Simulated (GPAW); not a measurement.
# HfMoC2 (P4/mmm) in GPAW: a series of runs, part 2 of 2

GPAW 26.7.0. The steps go on from the part before.

## (5) Relaxation of cell and atoms, PBEsol, target pressure 20 GPa, at which the enthalpy is minimised

run.py

```python
from ase import Atoms
from ase.filters import FrechetCellFilter
from ase.io import write
from ase.optimize import BFGS
from ase.units import GPa
from gpaw import GPAW, PW, setup_paths

setup_paths.insert(0, '.')

atoms = Atoms(['Hf', 'Mo', 'C', 'C'],
              cell=[[3.191423, 0.0, 0.0],
                    [0.0, 3.191423, 0.0],
                    [0.0, 0.0, 4.485164]],
              scaled_positions=[[0.0, 0.0, 0.0],
                                [0.5, 0.5, 0.5],
                                [0.5, 0.5, 0.0],
                                [0.0, 0.0, 0.5]],
              pbc=True)

calc = GPAW(mode=PW(800),
            xc='PBEsol',
            kpts={'size': (6, 6, 4), 'gamma': True},
            occupations={'name': 'fermi-dirac', 'width': 0.05},
            nbands=33,
            convergence={'density': 1e-05, 'forces': 0.0001},
            maxiter=150,
            txt='gpaw.txt')
atoms.calc = calc
opt = BFGS(FrechetCellFilter(atoms, scalar_pressure=20 * GPa), trajectory='relax.traj', logfile='-')
done = opt.run(fmax=0.02, steps=60)
calc.write('gs.gpw')
write('result.traj', atoms)
print('Converged:', done)
print('Cell:', atoms.cell.cellpar().round(4))
print('Volume:', round(atoms.get_volume(), 4))
print(atoms.get_scaled_positions().round(5))
```

Potentials or basis: PAW data sets generated in the run's folder for this functional, pw.

Started as:

```bash
$ gpaw-setup -f PBEsol C Hf Mo
$ OMP_NUM_THREADS=1 python run.py
```

gpaw.txt:

```text
__  _  _
 | _ |_)|_||  |
 |__||  | ||/\| - 26.7.0

Input parameters:
  mode=PW(ecut=800.0),
  convergence={'density': 1e-05, 'forces': 0.0001},
  kpts=MonkhorstPack(size=(6, 6, 4), gamma=True),
  maxiter=150,
  nbands=33,
  occupations=Occupations(name='fermi-dirac', width=0.05),
  xc=XC(name='PBEsol')

Diagonalizing LCAO Hamiltonian
Converting LCAO to pw mode
   .-------.
  /|       |
 * |       |
 | |       |
 | |  Mo   |
 C |       |
 | .-------.
 |/   C   /
 Hf------*

Atoms  # Å, Bohr magnetons
|   | symbol |        x |        y |        z |    initial magnetic moments |
|---|--------|----------|----------|----------|-----------------------------|
| 0 |     Hf | 0.000000 | 0.000000 | 0.000000 | ( 0.0000,  0.0000,  0.0000) |
| 1 |     Mo | 1.595711 | 1.595711 | 2.242582 | ( 0.0000,  0.0000,  0.0000) |
| 2 |      C | 1.595711 | 1.595711 | 0.000000 | ( 0.0000,  0.0000,  0.0000) |
| 3 |      C | 0.000000 | 0.000000 | 2.242582 | ( 0.0000,  0.0000,  0.0000) |

Unit cell  # Å
| periodic |        x |        y |        z |  lengths |    angles |
|----------|----------|----------|----------|----------|-----------|
|      yes | 3.191423 | 0.000000 | 0.000000 | 3.191423 | 90.000000 |
|      yes | 0.000000 | 3.191423 | 0.000000 | 3.191423 | 90.000000 |
|      yes | 0.000000 | 0.000000 | 4.485164 | 4.485164 | 90.000000 |

Number of symmetries: 16
Symmetry operations  # r_c * U_cc + t_c -> r_c
|    | kind |            matrix            |
|----|------|------------------------------|
|  0 |  E   |  1, 0, 0,  0, 1, 0,  0, 0, 1 |
|  1 |  σ   |  1, 0, 0,  0, 1, 0,  0, 0,-1 |
|  2 |  σ   |  1, 0, 0,  0,-1, 0,  0, 0, 1 |
|  3 |  C2  |  1, 0, 0,  0,-1, 0,  0, 0,-1 |
|  4 |  σ   |  0, 1, 0,  1, 0, 0,  0, 0, 1 |
|  5 |  C2  |  0, 1, 0,  1, 0, 0,  0, 0,-1 |
|  6 |  C4  |  0, 1, 0, -1, 0, 0,  0, 0, 1 |
|  7 |  S4  |  0, 1, 0, -1, 0, 0,  0, 0,-1 |
|  8 |  C4  |  0,-1, 0,  1, 0, 0,  0, 0, 1 |
[... 225 lines left out ...]
No gap
No difference between direct/indirect transitions

Stress tensor  # eV/Ang^3
|        x |        y |        z |
|----------|----------|----------|
| 0.054604 | 0.000000 | 0.000000 |
| 0.000000 | 0.054604 | 0.000000 |
| 0.000000 | 0.000000 | 0.026520 |

Forces  # eV/Ang
|        x |        y |       z |
|----------|----------|---------|
|  0.00000 | -0.00000 | 0.00000 |  # Hf   0
|  0.00000 |  0.00000 | 0.00000 |  # Mo   1
|  0.00000 |  0.00000 | 0.00000 |  # C    2
| -0.00000 | -0.00000 | 0.00000 |  # C    3

Interpolating wave functions to new cell
   .-------.
  /|       |
 * |       |
 | |  Mo   |
 C |       |
 | .-------.
 |/   C   /
 Hf------*

Atoms  # Å, Bohr magnetons
|   | symbol |         x |         y |        z |    initial magnetic moments |
[... 268 lines left out ...]

            Mo
       C
            C
       Hf

Atoms  # Å, Bohr magnetons
|   | symbol |        x |        y |         z |    initial magnetic moments |
|---|--------|----------|----------|-----------|-----------------------------|
| 0 |     Hf | 0.000000 | 0.000000 |  0.000000 | ( 0.0000,  0.0000,  0.0000) |
| 1 |     Mo | 1.545068 | 1.545068 |  2.183697 | ( 0.0000,  0.0000,  0.0000) |
| 2 |      C | 1.545068 | 1.545068 | -0.000000 | ( 0.0000,  0.0000,  0.0000) |
| 3 |      C | 0.000000 | 0.000000 |  2.183697 | ( 0.0000,  0.0000,  0.0000) |

Unit cell  # Å
| periodic |        x |         y |        z |  lengths |    angles |
|----------|----------|-----------|----------|----------|-----------|
|      yes | 3.090137 | -0.000000 | 0.000000 | 3.090137 | 90.000000 |
|      yes | 0.000000 |  3.090137 | 0.000000 | 3.090137 | 90.000000 |
|      yes | 0.000000 | -0.000000 | 4.367394 | 4.367394 | 90.000000 |

Number of symmetries: 16
Symmetry operations  # r_c * U_cc + t_c -> r_c
|    | kind |            matrix            |
|----|------|------------------------------|
|  0 |  E   |  1, 0, 0,  0, 1, 0,  0, 0, 1 |
|  1 |  σ   |  1, 0, 0,  0, 1, 0,  0, 0,-1 |
|  2 |  σ   |  1, 0, 0,  0,-1, 0,  0, 0, 1 |
|  3 |  C2  |  1, 0, 0,  0,-1, 0,  0, 0,-1 |
|  4 |  σ   |  0, 1, 0,  1, 0, 0,  0, 0, 1 |
|  5 |  C2  |  0, 1, 0,  1, 0, 0,  0, 0,-1 |
|  6 |  C4  |  0, 1, 0, -1, 0, 0,  0, 0, 1 |
|  7 |  S4  |  0, 1, 0, -1, 0, 0,  0, 0,-1 |
|  8 |  C4  |  0,-1, 0,  1, 0, 0,  0, 0, 1 |
[... 249 lines left out ...]
Atoms  # Å, Bohr magnetons
|   | symbol |        x |        y |        z |    initial magnetic moments |
|---|--------|----------|----------|----------|-----------------------------|
| 0 |     Hf | 0.000000 | 0.000000 | 0.000000 | ( 0.0000,  0.0000,  0.0000) |
| 1 |     Mo | 1.548180 | 1.548180 | 2.188126 | ( 0.0000,  0.0000,  0.0000) |
| 2 |      C | 1.548180 | 1.548180 | 0.000000 | ( 0.0000,  0.0000,  0.0000) |
| 3 |      C | 0.000000 | 0.000000 | 2.188126 | ( 0.0000,  0.0000,  0.0000) |

Unit cell  # Å
| periodic |        x |        y |         z |  lengths |    angles |
|----------|----------|----------|-----------|----------|-----------|
|      yes | 3.096359 | 0.000000 |  0.000000 | 3.096359 | 90.000000 |
|      yes | 0.000000 | 3.096359 | -0.000000 | 3.096359 | 90.000000 |
|      yes | 0.000000 | 0.000000 |  4.376252 | 4.376252 | 90.000000 |

Number of symmetries: 16
Symmetry operations  # r_c * U_cc + t_c -> r_c
|    | kind |            matrix            |
|----|------|------------------------------|
|  0 |  E   |  1, 0, 0,  0, 1, 0,  0, 0, 1 |
|  1 |  σ   |  1, 0, 0,  0, 1, 0,  0, 0,-1 |
|  2 |  σ   |  1, 0, 0,  0,-1, 0,  0, 0, 1 |
|  3 |  C2  |  1, 0, 0,  0,-1, 0,  0, 0,-1 |
|  4 |  σ   |  0, 1, 0,  1, 0, 0,  0, 0, 1 |
|  5 |  C2  |  0, 1, 0,  1, 0, 0,  0, 0,-1 |
|  6 |  C4  |  0, 1, 0, -1, 0, 0,  0, 0, 1 |
|  7 |  S4  |  0, 1, 0, -1, 0, 0,  0, 0,-1 |
|  8 |  C4  |  0,-1, 0,  1, 0, 0,  0, 0, 1 |
[... 247 lines left out ...]
Atoms  # Å, Bohr magnetons
|   | symbol |        x |        y |        z |    initial magnetic moments |
|---|--------|----------|----------|----------|-----------------------------|
| 0 |     Hf | 0.000000 | 0.000000 | 0.000000 | ( 0.0000,  0.0000,  0.0000) |
| 1 |     Mo | 1.547904 | 1.547904 | 2.188521 | ( 0.0000,  0.0000,  0.0000) |
| 2 |      C | 1.547904 | 1.547904 | 0.000000 | ( 0.0000,  0.0000,  0.0000) |
| 3 |      C | 0.000000 | 0.000000 | 2.188521 | ( 0.0000,  0.0000,  0.0000) |

Unit cell  # Å
| periodic |        x |         y |         z |  lengths |    angles |
|----------|----------|-----------|-----------|----------|-----------|
|      yes | 3.095809 | -0.000000 | -0.000000 | 3.095809 | 90.000000 |
|      yes | 0.000000 |  3.095809 |  0.000000 | 3.095809 | 90.000000 |
|      yes | 0.000000 |  0.000000 |  4.377041 | 4.377041 | 90.000000 |

Number of symmetries: 16
Symmetry operations  # r_c * U_cc + t_c -> r_c
|    | kind |            matrix            |
|----|------|------------------------------|
|  0 |  E   |  1, 0, 0,  0, 1, 0,  0, 0, 1 |
|  1 |  σ   |  1, 0, 0,  0, 1, 0,  0, 0,-1 |
|  2 |  σ   |  1, 0, 0,  0,-1, 0,  0, 0, 1 |
|  3 |  C2  |  1, 0, 0,  0,-1, 0,  0, 0,-1 |
|  4 |  σ   |  0, 1, 0,  1, 0, 0,  0, 0, 1 |
|  5 |  C2  |  0, 1, 0,  1, 0, 0,  0, 0,-1 |
|  6 |  C4  |  0, 1, 0, -1, 0, 0,  0, 0, 1 |
|  7 |  S4  |  0, 1, 0, -1, 0, 0,  0, 0,-1 |
|  8 |  C4  |  0,-1, 0,  1, 0, 0,  0, 0, 1 |
[... 240 lines left out ...]
            Mo
       C
            C
       Hf

Atoms  # Å, Bohr magnetons
|   | symbol |        x |         y |         z |    initial magnetic moments |
|---|--------|----------|-----------|-----------|-----------------------------|
| 0 |     Hf | 0.000000 |  0.000000 |  0.000000 | ( 0.0000,  0.0000,  0.0000) |
| 1 |     Mo | 1.546940 |  1.546940 |  2.191036 | ( 0.0000,  0.0000,  0.0000) |
| 2 |      C | 1.546940 |  1.546940 | -0.000000 | ( 0.0000,  0.0000,  0.0000) |
| 3 |      C | 0.000000 | -0.000000 |  2.191036 | ( 0.0000,  0.0000,  0.0000) |

Unit cell  # Å
| periodic |        x |         y |         z |  lengths |    angles |
|----------|----------|-----------|-----------|----------|-----------|
|      yes | 3.093879 |  0.000000 | -0.000000 | 3.093879 | 90.000000 |
|      yes | 0.000000 |  3.093879 | -0.000000 | 3.093879 | 90.000000 |
|      yes | 0.000000 | -0.000000 |  4.382071 | 4.382071 | 90.000000 |

Number of symmetries: 16
Symmetry operations  # r_c * U_cc + t_c -> r_c
|    | kind |            matrix            |
|----|------|------------------------------|
|  0 |  E   |  1, 0, 0,  0, 1, 0,  0, 0, 1 |
|  1 |  σ   |  1, 0, 0,  0, 1, 0,  0, 0,-1 |
|  2 |  σ   |  1, 0, 0,  0,-1, 0,  0, 0, 1 |
|  3 |  C2  |  1, 0, 0,  0,-1, 0,  0, 0,-1 |
|  4 |  σ   |  0, 1, 0,  1, 0, 0,  0, 0, 1 |
|  5 |  C2  |  0, 1, 0,  1, 0, 0,  0, 0,-1 |
|  6 |  C4  |  0, 1, 0, -1, 0, 0,  0, 0, 1 |
|  7 |  S4  |  0, 1, 0, -1, 0, 0,  0, 0,-1 |
|  8 |  C4  |  0,-1, 0,  1, 0, 0,  0, 0, 1 |
[... 232 lines left out ...]
Forces  # eV/Ang
|        x |       y |       z |
|----------|---------|---------|
| -0.00000 | 0.00000 | 0.00000 |  # Hf   0
| -0.00000 | 0.00000 | 0.00000 |  # Mo   1
| -0.00000 | 0.00000 | 0.00000 |  # C    2
|  0.00000 | 0.00000 | 0.00000 |  # C    3

# Writing to gs.gpw (mode='')
```

Run time: 3.4 min. Hardware: 1 thread of Arm Neoverse V2, shared host; peak memory 0.31 GiB.

Results:

```
Free energy                                            : -40.9548 eV
Relaxed volume                                         : 10.49 Å³/atom
Relaxed cell                                           : a = 3.094 Å, b = 3.094 Å, c = 4.382 Å, α = 90.00°, β = 90.00°, γ = 90.00°
Space group after relaxing (to 0.05 Å)                 : P4/mmm (No. 123)
Energy change on relaxing (the enthalpy is what falls) : +32.2 meV/atom
Ionic steps                                            : 6
Pressure after relaxing                                : 20.0 GPa
Band gap on the k mesh                                 : none (metal or under the smearing width)
```

The path:
```tsv
step	energy change (eV)	largest force (eV/Å)	pressure (GPa)	volume (Å³)
1	0.0000	0.0000	-7.25	45.68
2	-0.0251	0.0000	-1.45	44.74
3	0.1616	0.0000	22.23	41.70
4	0.1279	0.0000	19.93	41.96
5	0.1288	0.0000	20.00	41.95
6	0.1290	0.0000	20.05	41.95
```

Final structure:
```
Hf Mo C
1.0
     3.09388    0.00000    0.00000
     0.00000    3.09388    0.00000
     0.00000    0.00000    4.38207
Hf Mo C
1 1 2
Direct
  0.00000 0.00000 0.00000
  0.50000 0.50000 0.50000
  0.50000 0.50000 0.00000
  0.00000 0.00000 0.50000
```

Levels at points of the mesh, in eV from the Fermi level:
```csv
k point,band 13,band 14,band 15,band 16,band 17,band 18,band 19,band 20,band 21,band 22
"(0.00, 0.00, 0.00)",-1.52,-1.52,-1.26,-1.26,-0.59,-0.42,0.04,0.21,0.21,0.46
"(0.00, 0.00, 0.50)",-3.99,-2.23,-2.23,-1.93,-1.93,-1.72,-0.30,2.38,2.38,4.26
"(0.50, 0.00, 0.00)",-5.39,-4.64,-4.12,-3.96,-0.43,1.13,2.46,3.45,3.59,4.53
"(0.50, 0.00, 0.50)",-5.73,-5.61,-4.68,-4.68,1.18,1.21,2.04,4.93,5.77,5.90
"(0.50, 0.50, 0.00)",-3.97,-3.97,-1.26,-1.01,-0.95,-0.95,1.25,1.63,2.90,4.38
"(0.50, 0.50, 0.50)",-4.65,-4.55,-4.34,-4.34,1.30,1.30,1.64,3.10,3.10,4.11
```

Caveat: the real-space grid changes only in steps as the cell moves. Spin-orbit coupling is left out, which matters for the levels of Hf.

## (6) Relaxation of cell and atoms, PBEsol, target pressure 30 GPa, at which the enthalpy is minimised

run.py, as its differences from that of step 5:

```diff
@@ -28,3 +28,3 @@
 atoms.calc = calc
-opt = BFGS(FrechetCellFilter(atoms, scalar_pressure=20 * GPa), trajectory='relax.traj', logfile='-')
+opt = BFGS(FrechetCellFilter(atoms, scalar_pressure=30 * GPa), trajectory='relax.traj', logfile='-')
 done = opt.run(fmax=0.02, steps=60)
```

Potentials or basis: PAW data sets generated in the run's folder for this functional, pw.

Started as:

```bash
$ gpaw-setup -f PBEsol C Hf Mo
$ OMP_NUM_THREADS=1 python run.py
```

It took 3.7 min on 1 thread of Arm Neoverse V2, shared host; peak memory 0.32 GiB.

It converged, with:

| Quantity | Value |
| --- | --- |
| Free energy | -40.7890 eV |
| Relaxed volume | 10.22 Å³/atom |
| Relaxed cell | a = 3.068 Å, b = 3.068 Å, c = 4.344 Å, α = 90.00°, β = 90.00°, γ = 90.00° |
| Space group after relaxing (to 0.05 Å) | P4/mmm (No. 123) |
| Energy change on relaxing (the enthalpy is what falls) | +73.8 meV/atom |
| Ionic steps | 7 |
| Pressure after relaxing | 30.1 GPa |
| Band gap on the k mesh | none (metal or under the smearing width) |

Stress tensor (GPa, compression positive):
```
30.09  0.00  0.00
 0.00 30.09  0.00
 0.00  0.00 30.17
```

The path:
```tsv
step	energy change (eV)	largest force (eV/Å)	pressure (GPa)	volume (Å³)
1	0.0000	0.0000	-7.25	45.68
2	-0.0252	0.0000	0.81	44.40
3	0.3671	0.0000	33.80	40.54
4	0.2892	0.0000	29.77	40.92
5	0.2934	0.0000	30.00	40.90
6	0.2969	0.0000	30.20	40.88
7	0.2951	0.0000	30.11	40.89
```

Final structure:
```xyz
4
Lattice="3.0682 0.0000 0.0000 0.0000 3.0682 0.0000 0.0000 0.0000 4.3437" Properties=species:S:1:pos:R:3 pbc="T T T"
Hf    0.0000    0.0000    0.0000
Mo    1.5341    1.5341    2.1718
C     1.5341    1.5341    0.0000
C     0.0000    0.0000    2.1718
```

Levels at points of the mesh, in eV from the Fermi level:
```csv
k point,band 15,band 16,band 17,band 18,band 19,band 20
"(0.00, 0.00, 0.00)",-1.27,-1.27,-0.63,-0.42,0.02,0.21
"(0.00, 0.00, 0.50)",-2.27,-1.99,-1.99,-1.82,-0.29,2.47
"(0.50, 0.00, 0.00)",-4.20,-4.07,-0.43,1.20,2.55,3.49
"(0.50, 0.00, 0.50)",-4.81,-4.81,1.24,1.28,2.14,5.07
"(0.50, 0.50, 0.00)",-1.27,-0.99,-0.93,-0.93,1.32,1.72
"(0.50, 0.50, 0.50)",-4.40,-4.40,1.38,1.38,1.72,3.15
```

Caveat: the real-space grid changes only in steps as the cell moves. The run has no spin-orbit coupling, so splittings on Hf are missing.

## (7) Summary

```csv
cell,target pressure,gap on the mesh (eV),pressure (GPa)
relaxed to 2 GPa,2 GPa,none,1.8
relaxed to 5 GPa,5 GPa,none,4.8
relaxed to 10 GPa,10 GPa,none,9.9
relaxed to 20 GPa,20 GPa,none,20.0
relaxed to 30 GPa,30 GPa,none,30.1
```

Alike in all rows: task relaxation of cell and atoms; level PBEsol; potentials or basis PAW data sets generated in the run's folder for this functional, pw; no spin polarisation; k mesh 6 × 6 × 4; cutoff (eV) 800; smearing fermi-dirac 0.05 eV.

Caveats: the real-space grid changes only in steps as the cell moves.

Total energies depend on the potentials used, so only differences within one code and one set of settings carry meaning.
